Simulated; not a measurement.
# Ni3Ge: altered inputs and their outcomes, part 2 of 3

The task, for Ni3Ge: alter the input in ways that users do by mistake, and trace each outcome to its cause.

DFT r2SCAN, scalar-relativistic, plane waves, PAW. Earlier steps stand in the parts before.

The input of step 2, to which the differences refer:

```yaml
crystal:
  lattice:
    - [3.5303341067, 0.0, 0.0]
    - [0.0, 3.5303341067, 0.0]
    - [0.0, 0.0, 3.5303341067]
  atoms:
    - { symbol: Ni, position: [0.5, 0.0, 0.5] }
    - { symbol: Ni, position: [0.0, 0.5, 0.5] }
    - { symbol: Ni, position: [0.5, 0.5, 0.0] }
    - { symbol: Ge, position: [0.0, 0.0, 0.0] }
basis:
  ecutwfc: 500
kpoints:
  mp_grid: { grid: [12, 12, 12] }
hamiltonian:
  xc: r2scan
scf:
  occupations: { method: gaussian, width: 0.1 }
output:
  forces: true
  stress: true
  eigenvalues: true
  populations: true
  write_density: true
  write_potential: true
  elf: true
  volumetric_format: npy
```

## Step 4: The cure for trial 1

Contents of input.yaml:

```yaml
crystal:
  lattice:
    - [3.5303341067, 0.0, 0.0]
    - [0.0, 3.5303341067, 0.0]
    - [0.0, 0.0, 3.5303341067]
  atoms:
    - { symbol: Ni, position: [0.4589541945, -0.0432188201, 0.4304170039] }
    - { symbol: Ni, position: [-0.0117071451, 0.4660318714, 0.4987476222] }
    - { symbol: Ni, position: [0.5158453185, 0.4888834483, 0.0029241634] }
    - { symbol: Ge, position: [0.0067507498, -0.0026238645, -0.0149317793] }
basis:
  ecutwfc: 500
kpoints:
  mp_grid: { grid: [6, 6, 6] }
hamiltonian:
  xc: r2scan
scf:
  occupations: { method: gaussian, width: 0.1 }
output:
  forces: true
  stress: true
  eigenvalues: true
relax:
  adjacent_minimum: "off"
  f_tol: 0.005
  max_steps: 100
  cell: { stress_tol: 0.05 }
```

Launch:

```bash
> dft run input.yaml --threads 1 --pin off --max-ram 2560MiB --backend cpu --events-out ev --progress --plain --runs-dir out
```

Standard output:

```text
Warning: RAYON_NUM_THREADS=1 ignored (pool sized by the plan → 1); use --threads N
Engine: dft, x86_64-unknown-linux-gnu
Pseudopotentials: kind: paw
Pseudopotential: Ni, paw, valence charge 18, recommended cutoff 500 eV (meta_gga), Ni.paw
Pseudopotential: Ge, paw, valence charge 14, recommended cutoff 500 eV (meta_gga), Ge.paw
Functional definition: r2SCAN
  parameter k0 = 0.174
  parameter k1 = 0.065
  parameter a1 = 4.9479
  exchange = r2scan_x(k0 = k0, k1 = k1, a1 = a1)
  correlation = r2scan_c
Crystal: 4 atoms, lattice volume = 43.999 Å³
Basis set: ecut = 500 eV, 1141 PW (Γ), exchange–correlation on 108×108×108 points (64 copies of the dense FFT grid, shifted against one another)
Bands: 41, of which v1, the nominal top of the filled ones, is band 34 counted from 1 (33 counted from 0)
Symmetry: 1 space group operations
Space group: P1 (ITA 1), of the structure as read, at distance tolerance 3.5e-5 Å
k-points: 112 of 216 (time reversal used)
Non-local potential: Ni, projectors of the file, l = 0: 3, l = 1: 2, l = 2: 3, l = 3: 1
Non-local potential: Ge, projectors of the file, l = 0: 2, l = 1: 2, l = 2: 3, l = 3: 1
PAW form: soft (Blöchl's): semilocal exchange-correlation on the pseudo side does not see the compensation charge
PAW frozen core: Ni, regenerated for the run's functional (the file was generated under x = pbe(κ = 0.804, μ = 0.2195149727645171), c = pbe(β = 0.06672455060314922))
PAW frozen core: Ge, regenerated for the run's functional (the file was generated under x = pbe(κ = 0.804, μ = 0.2195149727645171), c = pbe(β = 0.06672455060314922))
PAW one-centre angular grid: Ni, 590 points (default); XC on 160 Gauss nodes
PAW one-centre angular grid: Ge, 590 points (default); XC on 160 Gauss nodes
Initial density: superposition of atomic densities (neutral atoms: chi_scale 0, normalization atom), corrected by the library's trained network
Initial wavefunctions: pseudopotential atomic-orbital guess
Functional: x = r2scan, c = r2scan; τ floored in thin density (d = 2e-4 eV/Å³)
SCF iter   1: F=—  HF=-21839.158277 eV  |F-HF|=—  |Δ(HF+E_count)|=         —  Δρ=2.63e-2  dr2=2.15e-1  dr2_τ=1.36e-1  ethr=1.77e-3  ⟨swp⟩=5.8  Hψ=15441  notcnv=0  defer=37
preconditioner: auto → Kerker (q_TF=auto, 2.934 Å⁻¹)  [metal: Δε(μ)=0.018 eV  Ē_g=13.846 eV  σ=0.100 eV  W_gap=0.10  n_scr=18 (ndim 8)  ℏωp=37.1 eV  f_vac=0.000  D(μ)=1.73/eV (n_scr^D=18)]
SCF iter   2: F=—  HF=-21839.342880 eV  |F-HF|=—  |Δ(HF+E_count)|=   1.85e-1  Δρ=7.02e-3  dr2=9.86e-3  dr2_τ=1.82e-3  ethr=3.15e-4  ⟨swp⟩=2.9  Hψ=9787  notcnv=0  defer=250
SCF iter   3: F=—  HF=-21839.341531 eV  |F-HF|=—  |Δ(HF+E_count)|=   1.35e-3  Δρ=1.30e-2  dr2=5.79e-2  dr2_τ=1.68e-4  ethr=1.45e-5  ⟨swp⟩=2.0  Hψ=8686  notcnv=0  defer=250
SCF iter   4: F=—  HF=-21839.339240 eV  |F-HF|=—  |Δ(HF+E_count)|=   2.29e-3  Δρ=1.32e-2  dr2=5.86e-2  dr2_τ=2.12e-4  ethr=1.45e-5  ⟨swp⟩=2.0  Hψ=8347  notcnv=0  defer=250
SCF iter   5: F=—  HF=-21839.335105 eV  |F-HF|=—  |Δ(HF+E_count)|=   4.14e-3  Δρ=3.25e-3  dr2=2.56e-3  dr2_τ=2.18e-5  ethr=1.45e-5  ⟨swp⟩=2.0  Hψ=6290  notcnv=0  defer=250
SCF iter   6: F=—  HF=-21839.335711 eV  |F-HF|=—  |Δ(HF+E_count)|=   6.06e-4  Δρ=8.87e-4  dr2=2.75e-4  dr2_τ=3.01e-6  ethr=3.76e-6  ⟨swp⟩=2.0  Hψ=5880  notcnv=0  defer=250
SCF iter   7: F=—  HF=-21839.336056 eV  |F-HF|=—  |Δ(HF+E_count)|=   3.45e-4  Δρ=3.04e-3  dr2=3.09e-3  dr2_τ=1.11e-5  ethr=4.04e-7  ⟨swp⟩=2.0  Hψ=8159  notcnv=0  defer=250  recentre
SCF iter   8: F=—  HF=-21839.335851 eV  |F-HF|=—  |Δ(HF+E_count)|=   2.05e-4  Δρ=2.91e-4  dr2=3.27e-5  dr2_τ=2.90e-7  ethr=4.04e-7  ⟨swp⟩=2.0  Hψ=6115  notcnv=0  defer=250
SCF iter   9: F=—  HF=-21839.335874 eV  |F-HF|=—  |Δ(HF+E_count)|=   2.21e-5  Δρ=1.36e-4  dr2=5.47e-6  dr2_τ=7.33e-8  ethr=4.81e-8  ⟨swp⟩=2.0  Hψ=7062  notcnv=0  defer=250
SCF iter  10: F=—  HF=-21839.335875 eV  |F-HF|=—  |Δ(HF+E_count)|=   1.23e-6  Δρ=4.96e-5  dr2=8.87e-7  dr2_τ=5.24e-9  ethr=8.04e-9  ⟨swp⟩=2.2  Hψ=7157  notcnv=0  defer=250
SCF iter  11: F=—  HF=-21839.335875 eV  |F-HF|=—  |Δ(HF+E_count)|=   2.00e-7  Δρ=2.44e-5  dr2=1.50e-7  dr2_τ=1.60e-9  ethr=1.31e-9  ⟨swp⟩=2.0  Hψ=6054  notcnv=0  defer=250
SCF iter  12: F=-21839.335875 eV  HF=-21839.335875 eV  |F-HF|=3.37e-8  |Δ(HF+E_count)|=   4.46e-9  Δρ=1.08e-5  dr2=4.13e-8  dr2_τ=2.23e-10  ethr=1.47e-10  ⟨swp⟩=10.0  Hψ=23117  notcnv=0
SCF 1 converged in 12 iterations: F = -21839.335875 eV  dr2 = 4.13e-8
relax step   1: F+E_penalty+E_count = -21839.33587502 eV  Δ(F+E_penalty+E_count) = +0.000e0 eV  max|allowed force component| = 2.282e0 eV/Å  Δτ_max = 0.0000 Å  P = +6.254 GPa  Ω = 43.999 Å³  (12 SCF iters, dr2 threshold 1.00e-7 eV, accepted)
Crystal: 4 atoms, lattice volume = 44.067 Å³
Initial density: handed on by an earlier stage of this run
Initial wavefunctions: those handed on with the density
iter 1 solved again at ethr=1.04e-4 eV; its pass at ethr=3.10e-3 eV (dr2=7.08e-2 eV) is discarded
SCF iter   1: F=—  HF=-21839.361510 eV  |F-HF|=—  |Δ(HF+E_count)|=         —  Δρ=1.09e-2  dr2=7.02e-2  dr2_τ=2.91e-1  ethr=1.04e-4  ⟨swp⟩=1.4  Hψ=20277  notcnv=0
preconditioner: auto → Kerker (q_TF=auto, 2.933 Å⁻¹)  [metal: Δε(μ)=0.012 eV  Ē_g=13.762 eV  σ=0.100 eV  W_gap=0.07  n_scr=18 (ndim 8)  ℏωp=37.1 eV  f_vac=0.000  D(μ)=1.84/eV (n_scr^D=18)]
SCF iter   2: F=—  HF=-21839.550519 eV  |F-HF|=—  |Δ(HF+E_count)|=   1.89e-1  Δρ=1.07e-2  dr2=3.51e-2  dr2_τ=5.20e-4  ethr=1.03e-4  ⟨swp⟩=2.2  Hψ=9150  notcnv=0
SCF iter   3: F=—  HF=-21839.556260 eV  |F-HF|=—  |Δ(HF+E_count)|=   5.74e-3  Δρ=1.85e-2  dr2=1.18e-1  dr2_τ=4.39e-4  ethr=5.16e-5  ⟨swp⟩=2.0  Hψ=8807  notcnv=0  recentre
SCF iter   4: F=—  HF=-21839.548527 eV  |F-HF|=—  |Δ(HF+E_count)|=   7.73e-3  Δρ=2.98e-3  dr2=4.31e-3  dr2_τ=8.12e-5  ethr=5.16e-5  ⟨swp⟩=2.0  Hψ=6319  notcnv=0  defer=9
SCF iter   5: F=—  HF=-21839.547736 eV  |F-HF|=—  |Δ(HF+E_count)|=   7.91e-4  Δρ=9.78e-4  dr2=5.80e-4  dr2_τ=1.66e-5  ethr=6.34e-6  ⟨swp⟩=2.2  Hψ=6932  notcnv=0  defer=9
SCF iter   6: F=—  HF=-21839.547692 eV  |F-HF|=—  |Δ(HF+E_count)|=   4.45e-5  Δρ=9.18e-4  dr2=2.01e-4  dr2_τ=2.58e-6  ethr=8.54e-7  ⟨swp⟩=2.2  Hψ=7996  notcnv=0  defer=9
SCF iter   7: F=—  HF=-21839.547850 eV  |F-HF|=—  |Δ(HF+E_count)|=   1.58e-4  Δρ=2.68e-3  dr2=2.39e-3  dr2_τ=9.02e-6  ethr=2.96e-7  ⟨swp⟩=2.0  Hψ=8267  notcnv=0  defer=9  recentre
SCF iter   8: F=—  HF=-21839.547698 eV  |F-HF|=—  |Δ(HF+E_count)|=   1.52e-4  Δρ=2.25e-4  dr2=1.77e-5  dr2_τ=1.83e-7  ethr=2.96e-7  ⟨swp⟩=2.0  Hψ=6577  notcnv=0  defer=9
SCF iter   9: F=—  HF=-21839.547702 eV  |F-HF|=—  |Δ(HF+E_count)|=   3.69e-6  Δρ=1.32e-4  dr2=5.55e-6  dr2_τ=3.39e-8  ethr=2.61e-8  ⟨swp⟩=2.7  Hψ=8132  notcnv=0  defer=9
SCF iter  10: F=—  HF=-21839.547702 eV  |F-HF|=—  |Δ(HF+E_count)|=   4.31e-7  Δρ=5.59e-5  dr2=1.01e-6  dr2_τ=6.41e-9  ethr=8.17e-9  ⟨swp⟩=2.5  Hψ=7893  notcnv=0  defer=9
SCF iter  11: F=-21839.547702 eV  HF=-21839.547702 eV  |F-HF|=3.32e-7  |Δ(HF+E_count)|=   1.47e-8  Δρ=3.35e-5  dr2=3.55e-7  dr2_τ=1.49e-9  ethr=5.88e-10  ⟨swp⟩=6.1  Hψ=19465  notcnv=0
SCF 2 converged in 11 iterations: F = -21839.547702 eV  dr2 = 3.55e-7
relax step   2: F+E_penalty+E_count = -21839.54770163 eV  Δ(F+E_penalty+E_count) = -2.118e-1 eV  max|allowed force component| = 1.507e0 eV/Å  Δτ_max = 0.0624 Å  P = +3.073 GPa  Ω = 44.067 Å³  energy of the carried Pulay correction = -7.472e-5 eV  (11 SCF iters, dr2 threshold 4.00e-7 eV, accepted)
Crystal: 4 atoms, lattice volume = 44.079 Å³
iter 1 solved again at ethr=5.34e-4 eV; its pass at ethr=3.10e-3 eV (dr2=3.63e-1 eV) is discarded
SCF iter   1: F=—  HF=-21838.944944 eV  |F-HF|=—  |Δ(HF+E_count)|=         —  Δρ=2.79e-2  dr2=3.63e-1  dr2_τ=1.82e0  ethr=5.34e-4  ⟨swp⟩=1.1  Hψ=21069  notcnv=0
preconditioner: auto → Kerker (q_TF=auto, 2.933 Å⁻¹)  [metal: Δε(μ)=0.019 eV  Ē_g=13.774 eV  σ=0.100 eV  W_gap=0.10  n_scr=18 (ndim 8)  ℏωp=37.1 eV  f_vac=0.000  D(μ)=1.63/eV (n_scr^D=18)]
SCF iter   2: F=—  HF=-21839.781611 eV  |F-HF|=—  |Δ(HF+E_count)|=   8.37e-1  Δρ=3.16e-2  dr2=3.04e-1  dr2_τ=2.83e-3  ethr=5.33e-4  ⟨swp⟩=3.3  Hψ=9874  notcnv=0  defer=2
SCF iter   3: F=—  HF=-21839.785259 eV  |F-HF|=—  |Δ(HF+E_count)|=   3.65e-3  Δρ=3.27e-2  dr2=3.73e-1  dr2_τ=1.65e-3  ethr=4.48e-4  ⟨swp⟩=2.9  Hψ=7128  notcnv=0  defer=87
SCF iter   4: F=—  HF=-21839.760750 eV  |F-HF|=—  |Δ(HF+E_count)|=   2.45e-2  Δρ=7.75e-3  dr2=2.44e-2  dr2_τ=5.38e-4  ethr=4.48e-4  ⟨swp⟩=2.1  Hψ=5641  notcnv=0  defer=243
SCF iter   5: F=—  HF=-21839.757725 eV  |F-HF|=—  |Δ(HF+E_count)|=   3.03e-3  Δρ=2.53e-3  dr2=3.53e-3  dr2_τ=8.15e-5  ethr=3.59e-5  ⟨swp⟩=2.1  Hψ=6302  notcnv=0  defer=246
SCF iter   6: F=—  HF=-21839.757567 eV  |F-HF|=—  |Δ(HF+E_count)|=   1.58e-4  Δρ=2.13e-3  dr2=9.24e-4  dr2_τ=1.50e-5  ethr=5.20e-6  ⟨swp⟩=2.0  Hψ=7970  notcnv=0  defer=246
SCF iter   7: F=—  HF=-21839.757923 eV  |F-HF|=—  |Δ(HF+E_count)|=   3.56e-4  Δρ=3.41e-3  dr2=3.90e-3  dr2_τ=1.51e-5  ethr=1.36e-6  ⟨swp⟩=2.0  Hψ=8062  notcnv=0  defer=246  recentre
SCF iter   8: F=—  HF=-21839.757668 eV  |F-HF|=—  |Δ(HF+E_count)|=   2.54e-4  Δρ=5.48e-4  dr2=1.08e-4  dr2_τ=9.50e-7  ethr=1.36e-6  ⟨swp⟩=2.0  Hψ=5627  notcnv=0  defer=248
SCF iter   9: F=—  HF=-21839.757690 eV  |F-HF|=—  |Δ(HF+E_count)|=   2.15e-5  Δρ=3.33e-4  dr2=3.70e-5  dr2_τ=1.69e-7  ethr=1.60e-7  ⟨swp⟩=2.0  Hψ=7196  notcnv=0  defer=248
SCF iter  10: F=—  HF=-21839.757692 eV  |F-HF|=—  |Δ(HF+E_count)|=   1.62e-6  Δρ=1.30e-4  dr2=5.58e-6  dr2_τ=2.64e-8  ethr=5.45e-8  ⟨swp⟩=2.3  Hψ=6935  notcnv=0  defer=248
SCF iter  11: F=—  HF=-21839.757692 eV  |F-HF|=—  |Δ(HF+E_count)|=   1.04e-7  Δρ=7.69e-5  dr2=2.01e-6  dr2_τ=7.36e-9  ethr=8.21e-9  ⟨swp⟩=1.0  Hψ=4350  notcnv=0  defer=248
SCF iter  12: F=-21839.757691 eV  HF=-21839.757692 eV  |F-HF|=2.84e-7  |Δ(HF+E_count)|=   8.15e-8  Δρ=2.84e-5  dr2=2.76e-7  dr2_τ=1.10e-9  ethr=5.88e-10  ⟨swp⟩=8.7  Hψ=23450  notcnv=0
SCF 3 converged in 12 iterations: F = -21839.757691 eV  dr2 = 2.76e-7
relax step   3: F+E_penalty+E_count = -21839.75769138 eV  Δ(F+E_penalty+E_count) = -2.100e-1 eV  max|allowed force component| = 2.553e-2 eV/Å  Δτ_max = 0.1575 Å  P = +0.085 GPa  Ω = 44.079 Å³  energy of the carried Pulay correction = -8.919e-5 eV  (12 SCF iters, dr2 threshold 4.00e-7 eV, accepted)
[... 12 lines left out ...]
relax step   4: F+E_penalty+E_count = -21839.75806632 eV  Δ(F+E_penalty+E_count) = -3.749e-4 eV  max|allowed force component| = 7.961e-4 eV/Å  Δτ_max = 0.0034 Å  P = +0.014 GPa  Ω = 44.093 Å³  energy of the carried Pulay correction = -1.046e-4 eV  (8 SCF iters, dr2 threshold 4.00e-7 eV, accepted)
Initial wavefunctions: pseudopotential atomic-orbital guess (no wavefunctions were taken with the density)
iter 1 solved again at ethr=4.19e-8 eV; its pass at ethr=3.10e-3 eV (dr2=2.85e-5 eV) is discarded
SCF iter   1: F=—  HF=-21839.758137 eV  |F-HF|=—  |Δ(HF+E_count)|=         —  Δρ=1.56e-5  dr2=7.11e-8  dr2_τ=4.73e-9  ethr=4.19e-8  ⟨swp⟩=4.0  Hψ=30681  notcnv=0
preconditioner: auto → Kerker (q_TF=auto, 2.933 Å⁻¹)  [metal: Δε(μ)=0.082 eV  Ē_g=13.744 eV  σ=0.100 eV  W_gap=0.43  n_scr=18 (ndim 8)  ℏωp=37.1 eV  f_vac=0.000  D(μ)=1.62/eV (n_scr^D=18)]
SCF iter   2: F=—  HF=-21839.758137 eV  |F-HF|=—  |Δ(HF+E_count)|=   5.53e-8  Δρ=3.11e-5  dr2=3.07e-7  dr2_τ=1.68e-9  ethr=1.05e-10  ⟨swp⟩=2.3  Hψ=8632  notcnv=0
SCF iter   3: F=—  HF=-21839.758137 eV  |F-HF|=—  |Δ(HF+E_count)|=   9.39e-9  Δρ=2.17e-5  dr2=1.62e-7  dr2_τ=9.20e-10  ethr=1.05e-10  ⟨swp⟩=2.0  Hψ=6270  notcnv=0
SCF iter   4: F=—  HF=-21839.758137 eV  |F-HF|=—  |Δ(HF+E_count)|=   3.21e-9  Δρ=1.01e-5  dr2=3.22e-8  dr2_τ=3.16e-10  ethr=1.05e-10  ⟨swp⟩=2.0  Hψ=5335  notcnv=0
SCF iter   5: F=—  HF=-21839.758137 eV  |F-HF|=—  |Δ(HF+E_count)|=   2.98e-9  Δρ=3.16e-6  dr2=3.75e-9  dr2_τ=2.66e-11  ethr=4.73e-11  ⟨swp⟩=1.4  Hψ=4794  notcnv=0
SCF iter   6: F=—  HF=-21839.758137 eV  |F-HF|=—  |Δ(HF+E_count)|=  4.40e-10  Δρ=2.01e-6  dr2=1.30e-9  dr2_τ=8.73e-12  ethr=5.52e-12  ⟨swp⟩=2.1  Hψ=6248  notcnv=0
SCF iter   7: F=—  HF=-21839.758137 eV  |F-HF|=—  |Δ(HF+E_count)|=  5.09e-11  Δρ=2.64e-6  dr2=2.37e-9  dr2_τ=9.72e-12  ethr=1.91e-12  ⟨swp⟩=2.6  Hψ=6846  notcnv=0
SCF iter   8: F=—  HF=-21839.758137 eV  |F-HF|=—  |Δ(HF+E_count)|=  1.49e-10  Δρ=6.03e-7  dr2=1.24e-10  dr2_τ=1.40e-12  ethr=1.91e-12  ⟨swp⟩=2.0  Hψ=5275  notcnv=0
SCF iter   9: F=—  HF=-21839.758137 eV  |F-HF|=—  |Δ(HF+E_count)|=  1.09e-11  Δρ=3.63e-7  dr2=4.39e-11  dr2_τ=3.01e-13  ethr=1.00e-12  ⟨swp⟩=1.0  Hψ=4592  notcnv=0
SCF iter  10: F=-21839.758137 eV  HF=-21839.758137 eV  |F-HF|=0.00e0  |Δ(HF+E_count)|=  7.28e-12  Δρ=1.19e-7  dr2=5.08e-12  dr2_τ=2.79e-14  ethr=1.00e-12  ⟨swp⟩=4.7  Hψ=17387  notcnv=0
SCF 5 converged in 10 iterations: F = -21839.758137 eV  dr2 = 5.08e-12
relax step   5: F+E_penalty+E_count = -21839.75813700 eV  Δ(F+E_penalty+E_count) = -7.068e-5 eV  max|allowed force component| = 7.440e-4 eV/Å  Δτ_max = 0.0000 Å  P = +0.007 GPa  Ω = 44.093 Å³  stress off target by 2.35e-2 GPa  SCF on the basis re-selected at this cell (its energy is not comparable with the rows above)  (10 SCF iters)
basis re-selected at this cell: Δ(F+E_penalty+E_count) = -7.068e-5 eV, ΔP = -0.007 GPa vs the last step (what re-selecting the basis moved, of the pressure what is left beyond the Pulay correction that the steps carried, after the strain that the cell walked since its last selection, with what the two solves' SCF thresholds leave and, on support functions, any second-order correction that the steps lacked; it is no measure of the basis error at this ecutwfc). This SCF's stress stands 2.35e-2 GPa from its target on what of the cell is left free (relax.cell.stress_tol is 5.00e-2 GPa) and its largest allowed force component is 7.44e-4 eV/Å (relax.f_tol is 5.00e-3 eV/Å): within both
SCF converged after 10 iterations
Free energy (F): -21839.758137 eV
Harris-Foulkes:  -21839.758137 eV  (|F-HF|=0.00e0)
Internal energy: -21839.750028 eV  (E = F + TS)
E sigma→0 (E₀):  -21839.754083 eV
Entropy (-TS):   -0.008109 eV (-2.027 meV/atom)
Fermi energy:    18.489796 eV
--- Per-component energies (eV) ---
  E_band       = -920.772113
  E_kinetic    = 966.643173
  E_local      = -12208.580329  (includes V_loc(G=0)·N_el)
  E_nonlocal   = 2350.955139
  E_hartree    = 5194.073342
  E_xc         = -307.610088
  E_vxc        = -422.317620  (∫ρ·V_xc dr)
  E_paw        = -6976.669024  (= ΣΔE_a)
  E_vpaw       = -2025.737077  (= ΣTr[D̂ρ^β])
  E_aug_tail   = 0.000699  (compensation charges beyond the density's cutoff)
  E_vtau       = 30.117306  (kinetic-family band-sum trace: ∫τ·v_τ [+ j·A + Jᵃ·Aᵃ] dr)
  E_ewald      = -10856.576967
  E_core_change = -1.985972  (= ΣΔE_core)
  E_smearing   = -0.008109  (= −TS)
  E_closure    = -0.000000  (closes the sum)
  Σ components = -21839.758137   (vs F -21839.758137, Δ=0.00e0)
--- Forces (eV/Å), atoms counted from 1 ---
  atom   1  Ni     0.00010973    -0.00005406     0.00040098
  atom   2  Ni     0.00053859    -0.00006959     0.00006041
  atom   3  Ni     0.00009496    -0.00023190     0.00017185
  atom   4  Ge    -0.00074424     0.00035574    -0.00063321
  max |Σ_I F_I| component: 9.56e-7 eV/Å
--- Stress (GPa, compression-positive) ---
       -0.005370      -0.004752      -0.002125
       -0.004752       0.011196       0.009615
       -0.002125       0.009615       0.014699
  P = ⅓ Tr σ = 0.0068 GPa (0.068 kbar)
--- Band table (eV; the first three rows and the last of 112) ---
  k-point 0: bands = ["-88.2742", "-88.2408", "-88.2406", "-47.2725", "-47.2724", "-47.2724", "-47.2177", "-47.2176", "-47.2175", "-47.0654", "-47.0653", "-47.0652", "-6.9165", "-6.9164", "-6.9016", "-6.9016", "-6.9016", "5.3680", "13.3801", "14.5333", "14.5336", "14.9799", "14.9801", "14.9802", "16.9737", "16.9740", "16.9744", "17.3781", "17.3804", "17.3810", "17.7720", "17.7726", "18.1231", "18.5215", "18.5217", "18.5222", "22.7280", "25.6038", "25.6057", "29.5274", "29.5280"]
  k-point 1: bands = ["-88.2722", "-88.2426", "-88.2407", "-47.2677", "-47.2676", "-47.2660", "-47.2192", "-47.2191", "-47.2181", "-47.0726", "-47.0686", "-47.0684", "-6.9152", "-6.9094", "-6.9017", "-6.9017", "-6.9013", "5.6940", "13.2572", "14.0313", "14.7510", "14.9016", "14.9019", "15.0607", "16.4200", "16.4202", "16.7048", "16.8814", "17.6769", "17.6777", "17.7032", "17.7680", "17.9929", "18.5219", "19.1549", "19.1560", "23.3639", "25.5839", "26.8163", "28.5724", "28.5745"]
  k-point 2: bands = ["-88.2671", "-88.2477", "-88.2407", "-47.2561", "-47.2560", "-47.2514", "-47.2242", "-47.2241", "-47.2189", "-47.0893", "-47.0752", "-47.0751", "-6.9128", "-6.9019", "-6.9019", "-6.9006", "-6.8952", "6.5829", "11.5357", "14.2044", "14.6800", "14.6806", "15.2532", "15.2935", "16.2385", "16.2387", "16.4329", "16.6644", "17.3502", "17.3849", "17.3851", "17.5546", "17.8321", "18.5225", "20.8081", "20.8096", "23.5944", "25.5322", "26.1449", "26.1471", "26.7925"]
  k-point 111: bands = ["-88.2518", "-88.2517", "-88.2516", "-47.2951", "-47.2950", "-47.2950", "-47.2250", "-47.1662", "-47.1661", "-47.1660", "-47.0350", "-47.0349", "-6.9156", "-6.9155", "-6.9155", "-6.8745", "-6.8744", "9.1211", "14.2561", "14.2562", "14.2564", "14.4048", "14.4053", "14.4058", "16.2315", "16.2320", "16.2323", "17.0077", "17.0078", "17.0082", "17.2648", "17.2654", "17.8405", "18.2587", "18.2589", "18.2592", "19.2605", "22.8800", "22.8803", "22.8815", "36.7560"]
--- Relaxed structure (4 steps of the walk, 4 accepted, 1 SCFs on fresh bases) ---
  F+E_penalty+E_count = -21839.75813700 eV   max|allowed force component| = 7.440e-4 eV/Å   (the final SCF, on the basis selected at the relaxed cell)
  cell:  # Å, volume = 44.0934 Å³
    - [3.5331415268954873, 6.960773607813699e-5, 3.115008180298515e-5]
    - [6.960773607813699e-5, 3.5327379220677866, -0.000140745408646426]
    - [3.115008180298515e-5, -0.000140745408646426, 3.5326524309752583]
  atoms:
    - { symbol: Ni, position: [0.4924562992902327, -0.0227259878300564, 0.4792782717216477] }
    - { symbol: Ni, position: [-0.007560472201292589, 0.47726871447914837, 0.47928958123915844] }
    - { symbol: Ni, position: [0.49245677151018274, 0.47727409808784654, -0.020722759718574943] }
    - { symbol: Ge, position: [-0.0075094808991227864, -0.02274418963693829, -0.02068808304223093] }
```

Wall time 2.3 min (1 thread of Intel Xeon 6975P-C (Granite Rapids), shared host); peak memory 0.56 GiB.

The steps of the relaxation:

```
step  E - E(step 1) (eV/cell)  largest force component (eV/Å)  pressure (GPa)  volume (Å³)
   1                   0.0000                          2.2818            6.25        44.00
   2                  -0.2118                          1.5072            3.07        44.07
   3                  -0.4218                          0.0255            0.09        44.08
   4                  -0.4222                          0.0008            0.01        44.09
   5                  -0.4223                          0.0007            0.01        44.09
```

Step 1 is the start. Step 5 repeats the geometry before it on a plane-wave basis chosen anew for that cell, so its energy need not be comparable with the rows above.

|  | before | after | change |
| --- | --- | --- | --- |
| a (Å) | 3.530 | 3.533 | +0.1 % |
| b (Å) | 3.530 | 3.533 | +0.1 % |
| c (Å) | 3.530 | 3.533 | +0.1 % |
| volume (Å³/atom) | 11.00 | 11.02 | +0.2 % |
| shortest distance (Å) | 2.245 | 2.498 | +11.3 % |
| space group (0.01 Å) | P1 | Pm-3m | changed |

Result: -5459.9385 eV/atom at zero smearing, volume 11.02 Å³/atom and no gap on the mesh.

[end of part 2 of 3]
